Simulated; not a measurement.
# C2H8GeO2: one molecule under many settings

How do the results and run time of C2H8GeO2 respond when the settings are drawn wide?

Computed with an electronic-structure code, Gaussian basis. Level: the settings change from run to run.

## (1) The relaxed structure

An earlier PBE0-D4 in a triple-zeta def2 set relaxation fixed the geometry.

SMILES `C[O][GeH2][O]C`, 13 atoms, charge 0, spin multiplicity 1.

Atoms are counted from 1 here; the program's logs count them from 0.

Bond lengths: C1–O2 1.410 Å, C1–H6 1.096 Å, C1–H7 1.098 Å, C1–H8 1.092 Å, O2–Ge3 1.773 Å, Ge3–O4 1.773 Å, Ge3–H9 1.534 Å, Ge3–H10 1.534 Å, O4–C5 1.410 Å, C5–H11 1.096 Å, C5–H12 1.092 Å, C5–H13 1.098 Å. Angles: O2–C1–H6 112.0°, O2–C1–H7 112.0°, O2–C1–H8 108.0°, H6–C1–H7 108.2°, H6–C1–H8 108.4°, H7–C1–H8 108.1°, C1–O2–Ge3 118.6°, O2–Ge3–O4 109.4°, O2–Ge3–H9 104.3°, O2–Ge3–H10 110.8°, O4–Ge3–H9 110.8°, O4–Ge3–H10 104.3°, H9–Ge3–H10 117.1°, Ge3–O4–C5 118.6°, O4–C5–H11 112.0°, O4–C5–H12 108.0°, O4–C5–H13 112.0°, H11–C5–H12 108.4° and more.

Geometry (Å):

```tsv
atom	x (Å)	y (Å)	z (Å)
C1	-1.5154	-0.4067	1.3794
O2	-1.0410	0.7457	0.7209
Ge3	0.7085	0.9475	0.5185
O4	1.3371	-0.3570	-0.5038
C5	0.8894	-0.4443	-1.8375
H6	-1.2636	-1.3241	0.8345
H7	-1.1156	-0.4930	2.3984
H8	-2.6032	-0.3334	1.4464
H9	0.8550	2.3060	-0.1789
H10	1.4372	0.7652	1.8560
H11	-0.1884	-0.6361	-1.8974
H12	1.4140	-1.2744	-2.3160
H13	1.1067	0.4698	-2.4057
```

## (2) PBE0/def2-TZVPD

Options: atoms shaken by 0.15 Å.

The input, in.yaml:

```yaml
crystal:
  periodic: [false, false, false]
  atoms:
    - {symbol: C, position_ang: [-1.708148, -0.496967, 1.107416]}
    - {symbol: O, position_ang: [-0.981778, 0.634672, 0.809813]}
    - {symbol: Ge, position_ang: [0.679802, 0.939145, 0.578552]}
    - {symbol: O, position_ang: [1.366482, -0.187042, -0.545072]}
    - {symbol: C, position_ang: [1.155942, -0.625017, -1.872748]}
    - {symbol: H, position_ang: [-1.202586, -1.366320, 0.724660]}
    - {symbol: H, position_ang: [-1.059367, -0.613266, 2.430197]}
    - {symbol: H, position_ang: [-2.724853, -0.582516, 1.374725]}
    - {symbol: H, position_ang: [0.895922, 2.485834, -0.078724]}
    - {symbol: H, position_ang: [1.342435, 0.824413, 1.781893]}
    - {symbol: H, position_ang: [-0.273396, -0.861806, -1.971064]}
    - {symbol: H, position_ang: [1.344216, -1.266682, -2.629780]}
    - {symbol: H, position_ang: [0.961601, 0.346289, -2.549166]}
basis:
  gaussian: {orbitals: def2-TZVPD}
hamiltonian: {xc: {name: PBE0}}
```

Launch:

```
$ dft run in.yaml --threads 4 --pin off --events-out ev --progress --plain --max-ram 11315MiB
```

Output:

```text
Functional definition: PBE0
  name "PBE0"
  cite "Adamo & Barone, J. Chem. Phys. 110, 6158 (1999) doi:10.1063/1.478522"
  cite "Perdew, Burke & Ernzerhof, Phys. Rev. Lett. 77, 3865 (1996) doi:10.1103/PhysRevLett.77.3865"
  parent pbe
  parameter a = 0.25
  parameter kappa = 0.804
  parameter beta = 0.06672455060314922
  exchange = (1 - a)*pbe_x(kappa = kappa, mu = beta*pi^2/3) + a*exact_x
  correlation = pbe_c(beta = beta)
1550 factors; their error is unknown
mean field evaluation 1: about -62790.4068 eV, gradient 7.2e1 eV
mean field evaluation 2: about -62771.6824 eV, gradient 1.2e2 eV
mean field evaluation 4: about -62799.8257 eV, gradient 6.8e0 eV
mean field evaluation 8: about -62799.9158 eV, gradient 1.4e-1 eV
mean field evaluation 16: about -62800.1391 eV, gradient 5.3e-4 eV
mean field -62800.13914873 eV, -2307.8625462528 hartree, gradient 1.6e-5 eV, S^2 0.000000; 0 other end points of the search recorded, 0 dependent functions left out
reference -62800.13919123 eV, -2307.8625478146 hartree; 34, 34 occupied and 246, 246 virtual orbitals, 1550 factors
Total energy: -62800.13919123 eV, -2307.8625478146 hartree
```

Wall time 4.7 s (4 threads of Arm Neoverse V1, shared host); peak memory 0.68 GiB.

## (3) CAM-B3LYP/6-31G*

Options: multiplicity 3, restricted open-shell orbitals, atoms shaken by 0.03 Å.

The input, in.yaml:

```yaml
crystal:
  periodic: [false, false, false]
  atoms:
    - {symbol: C, position_ang: [-1.494596, -0.380341, 1.389824]}
    - {symbol: O, position_ang: [-1.015125, 0.738332, 0.682491]}
    - {symbol: Ge, position_ang: [0.735826, 0.944335, 0.527867]}
    - {symbol: O, position_ang: [1.337655, -0.378742, -0.477284]}
    - {symbol: C, position_ang: [0.913064, -0.388431, -1.835826]}
    - {symbol: H, position_ang: [-1.286165, -1.304000, 0.820192]}
    - {symbol: H, position_ang: [-1.095833, -0.520640, 2.372938]}
    - {symbol: H, position_ang: [-2.607554, -0.331267, 1.422235]}
    - {symbol: H, position_ang: [0.893159, 2.296155, -0.165250]}
    - {symbol: H, position_ang: [1.377684, 0.760712, 1.827007]}
    - {symbol: H, position_ang: [-0.214405, -0.660819, -1.833562]}
    - {symbol: H, position_ang: [1.433232, -1.272833, -2.324451]}
    - {symbol: H, position_ang: [1.078451, 0.455261, -2.353458]}
basis:
  gaussian: {orbitals: "6-31G*"}
magnetization: {spin_polarized: false, initial_magnetization: 2}
hamiltonian: {xc: {name: CAM-B3LYP}}
```

Same command.

Output (excerpt; [...] marks lines left out):

```text
Functional definition: CAM-B3LYP
  name "CAM-B3LYP"
  cite "Yanai, Tew & Handy, Chem. Phys. Lett. 393, 51 (2004) doi:10.1016/j.cplett.2004.06.011"
  cite "Iikura, Tsuneda, Yanai & Hirao, J. Chem. Phys. 115, 3540 (2001) doi:10.1063/1.1383587"
  cite "Becke, Phys. Rev. A 38, 3098 (1988) doi:10.1103/PhysRevA.38.3098"
  cite "Lee, Yang & Parr, Phys. Rev. B 37, 785 (1988) doi:10.1103/PhysRevB.37.785"
  cite "Vosko, Wilk & Nusair, Can. J. Phys. 58, 1200 (1980) doi:10.1139/p80-159"
[...]
  # Exact exchange under (alpha + beta erf(omega r))/r, Becke's under what is left of 1/r.
[...]
1108 factors; integrals over basis functions are off by at most 6.6e-4 eV
360 factors; integrals over basis functions are off by at most 5.3e-6 eV
[...]
mean field -62802.38670664 eV, -2307.9451424825 hartree, gradient 1.8e-5 eV, S^2 2.000000; 6 other end points of the search recorded, 0 dependent functions left out
reference -62802.38683337 eV, -2307.9451471395 hartree; 35, 33 occupied and 76, 78 virtual orbitals, 1108 factors
Total energy: -62802.38683337 eV, -2307.9451471395 hartree
```

Run time: 9 s. Hardware: 4 threads of Arm Neoverse V1, shared host.

## (4) PBE0-DH/STO-3G

This run has the search for lower states set to off.

The input, in.yaml:

```yaml
crystal:
  periodic: [false, false, false]
  atoms:
    - {symbol: C, position_ang: [-1.515376, -0.406660, 1.379417]}
    - {symbol: O, position_ang: [-1.040954, 0.745742, 0.720919]}
    - {symbol: Ge, position_ang: [0.708465, 0.947531, 0.518465]}
    - {symbol: O, position_ang: [1.337075, -0.357015, -0.503841]}
    - {symbol: C, position_ang: [0.889422, -0.444303, -1.837512]}
    - {symbol: H, position_ang: [-1.263633, -1.324119, 0.834527]}
    - {symbol: H, position_ang: [-1.115619, -0.492978, 2.398386]}
    - {symbol: H, position_ang: [-2.603184, -0.333433, 1.446440]}
    - {symbol: H, position_ang: [0.854977, 2.306049, -0.178897]}
    - {symbol: H, position_ang: [1.437171, 0.765187, 1.856025]}
    - {symbol: H, position_ang: [-0.188381, -0.636067, -1.897381]}
    - {symbol: H, position_ang: [1.413982, -1.274387, -2.316030]}
    - {symbol: H, position_ang: [1.106655, 0.469753, -2.405719]}
basis:
  gaussian: {orbitals: STO-3G}
hamiltonian: {xc: {name: PBE0-DH}}
scf: {lower_state_search: off}
```

The command is unchanged.

Output (excerpt; [...] marks lines left out):

```text
Functional definition: PBE0-DH
  name "PBE0-DH"
  cite "Brémond & Adamo, J. Chem. Phys. 135, 024106 (2011) doi:10.1063/1.3604569"
  cite "Perdew, Burke & Ernzerhof, Phys. Rev. Lett. 77, 3865 (1996) doi:10.1103/PhysRevLett.77.3865"
[...]
588 factors; integrals over basis functions are off by at most 4.8e-5 eV
[...]
mean field -62067.30771781 eV, -2280.9314878972 hartree, gradient 6.9e-6 eV, S^2 0.000000; 0 other end points of the search recorded, 0 dependent functions left out
13 core orbitals not correlated: weight in the atoms' cores, before any rotation towards them, 1.000 or more for the frozen orbitals, at most 0.000 for the correlated occupied ones
reference -62067.30773055 eV, -2280.9314883655 hartree; 21, 21 occupied and 12, 12 virtual orbitals, 588 factors
second order -7.84097886 eV of doubles, -0.00000000 eV of singles
Total energy: -62068.28785291 eV, -2280.9675071978 hartree
Checks for a lower state left out: stability, starts, cluster_reference, orbital_swaps, neighbouring_geometries, increment
```

It took 0.5 s on 4 threads of Arm Neoverse V1, shared host.

## (5) HSE06/aug-pcseg-2

Options: atoms shaken by 0.03 Å, density fitting with cc-pVTZ-jkfit, a grid of angular degree 23, finite nuclei, D3(BJ) dispersion.

The input, in.yaml:

```yaml
crystal:
  periodic: [false, false, false]
  atoms:
    - {symbol: C, position_ang: [-1.571600, -0.405840, 1.390217]}
    - {symbol: O, position_ang: [-1.042504, 0.754835, 0.701207]}
    - {symbol: Ge, position_ang: [0.735293, 0.935460, 0.478550]}
    - {symbol: O, position_ang: [1.312348, -0.375700, -0.515837]}
    - {symbol: C, position_ang: [0.903694, -0.458874, -1.865204]}
    - {symbol: H, position_ang: [-1.247794, -1.321816, 0.853275]}
    - {symbol: H, position_ang: [-1.145917, -0.494590, 2.393247]}
    - {symbol: H, position_ang: [-2.591569, -0.346523, 1.461509]}
    - {symbol: H, position_ang: [0.907353, 2.372405, -0.149668]}
    - {symbol: H, position_ang: [1.417066, 0.729551, 1.859175]}
    - {symbol: H, position_ang: [-0.177712, -0.671700, -1.936879]}
    - {symbol: H, position_ang: [1.431939, -1.262159, -2.307197]}
    - {symbol: H, position_ang: [1.059517, 0.402874, -2.447211]}
basis:
  gaussian: {orbitals: aug-pcseg-2, fitting: {mean_field: cc-pVTZ-jkfit}, final_grid: {core_spheres: 8, valence_spheres: 7, degree: 23}, nuclear_model: gaussian}
hamiltonian: {xc: {name: HSE06}, dispersion: d3bj}
```

Launched as before.

Output (excerpt; [...] marks lines left out):

```text
Functional definition: HSE06
  name "HSE06"
  cite "Heyd, Scuseria & Ernzerhof, J. Chem. Phys. 118, 8207 (2003) doi:10.1063/1.1564060"
  cite "Krukau, Vydrov, Izmaylov & Scuseria, J. Chem. Phys. 125, 224106 (2006) doi:10.1063/1.2404663"
  cite "Heyd & Scuseria, J. Chem. Phys. 120, 7274 (2004) doi:10.1063/1.1668634"
  cite "Ernzerhof & Perdew, J. Chem. Phys. 109, 3313 (1998) doi:10.1063/1.476928"
  cite "Perdew, Burke & Ernzerhof, Phys. Rev. Lett. 77, 3865 (1996) doi:10.1103/PhysRevLett.77.3865"
  parent pbe
[...]
  # The whole range is PBE's own exchange, as in plane waves. The composition of these papers is wPBEh.
[...]
763 factors; integrals over basis functions are off by at most 8.1e-1 eV
763 factors; integrals over basis functions are off by at most 1.9e-5 eV
[...]
mean field -62805.78489781 eV, -2308.0700237046 hartree, gradient 3.2e-5 eV, S^2 0.000000; 0 other end points of the search recorded, 0 dependent functions left out
reference -62805.78496753 eV, -2308.0700262665 hartree; 34, 34 occupied and 393, 393 virtual orbitals, 763 factors
Total energy: -62805.94745512 eV, -2308.0759975753 hartree
```

It took 9.5 s on 4 threads of Arm Neoverse V1, shared host; peak memory 1.9 GiB.

## (6) B2GP-PLYP/aug-pcseg-2

Options: charge -1, multiplicity 2, density fitting with cc-pVTZ-jkfit.

The input, in.yaml:

```yaml
crystal:
  periodic: [false, false, false]
  atoms:
    - {symbol: C, position_ang: [-1.515376, -0.406660, 1.379417]}
    - {symbol: O, position_ang: [-1.040954, 0.745742, 0.720919]}
    - {symbol: Ge, position_ang: [0.708465, 0.947531, 0.518465]}
    - {symbol: O, position_ang: [1.337075, -0.357015, -0.503841]}
    - {symbol: C, position_ang: [0.889422, -0.444303, -1.837512]}
    - {symbol: H, position_ang: [-1.263633, -1.324119, 0.834527]}
    - {symbol: H, position_ang: [-1.115619, -0.492978, 2.398386]}
    - {symbol: H, position_ang: [-2.603184, -0.333433, 1.446440]}
    - {symbol: H, position_ang: [0.854977, 2.306049, -0.178897]}
    - {symbol: H, position_ang: [1.437171, 0.765187, 1.856025]}
    - {symbol: H, position_ang: [-0.188381, -0.636067, -1.897381]}
    - {symbol: H, position_ang: [1.413982, -1.274387, -2.316030]}
    - {symbol: H, position_ang: [1.106655, 0.469753, -2.405719]}
basis:
  gaussian: {orbitals: aug-pcseg-2, fitting: {mean_field: cc-pVTZ-jkfit}}
total_charge: -1
magnetization: {spin_polarized: true, initial_magnetization: 1}
hamiltonian: {xc: {name: B2GP-PLYP}}
```

Same command.

Output (excerpt; [...] marks lines left out):

```text
Functional definition: B2GP-PLYP
  name "B2GP-PLYP"
  cite "Karton, Tarnopolsky, Lamère, Schatz & Martin, J. Phys. Chem. A 112, 12868 (2008) doi:10.1021/jp801805p"
  cite "Becke, Phys. Rev. A 38, 3098 (1988) doi:10.1103/PhysRevA.38.3098"
  cite "Lee, Yang & Parr, Phys. Rev. B 37, 785 (1988) doi:10.1103/PhysRevB.37.785"
[...]
763 factors; integrals over basis functions are off by at most 8.1e-1 eV
[...]
mean field -62788.28758020 eV, -2307.4270091424 hartree, gradient 2.5e-6 eV, S^2 0.750013; 12 other end points of the search recorded, 0 dependent functions left out
13 core orbitals not correlated: weight in the atoms' cores, before any rotation towards them, 1.000 or more for the frozen orbitals, at most 0.000 for the correlated occupied ones
reference -62788.28774136 eV, -2307.4270150651 hartree; 22, 21 occupied and 392, 393 virtual orbitals, 763 factors
second order -32.40823109 eV of doubles, -0.00000000 eV of singles
Total energy: -62799.95470456 eV, -2307.8557680543 hartree
```

Wall time 7.9 min (4 threads of Arm Neoverse V1, shared host); peak memory 2.2 GiB.

⟨S²⟩ 0.750.

(Continued in part 2 of 2.)
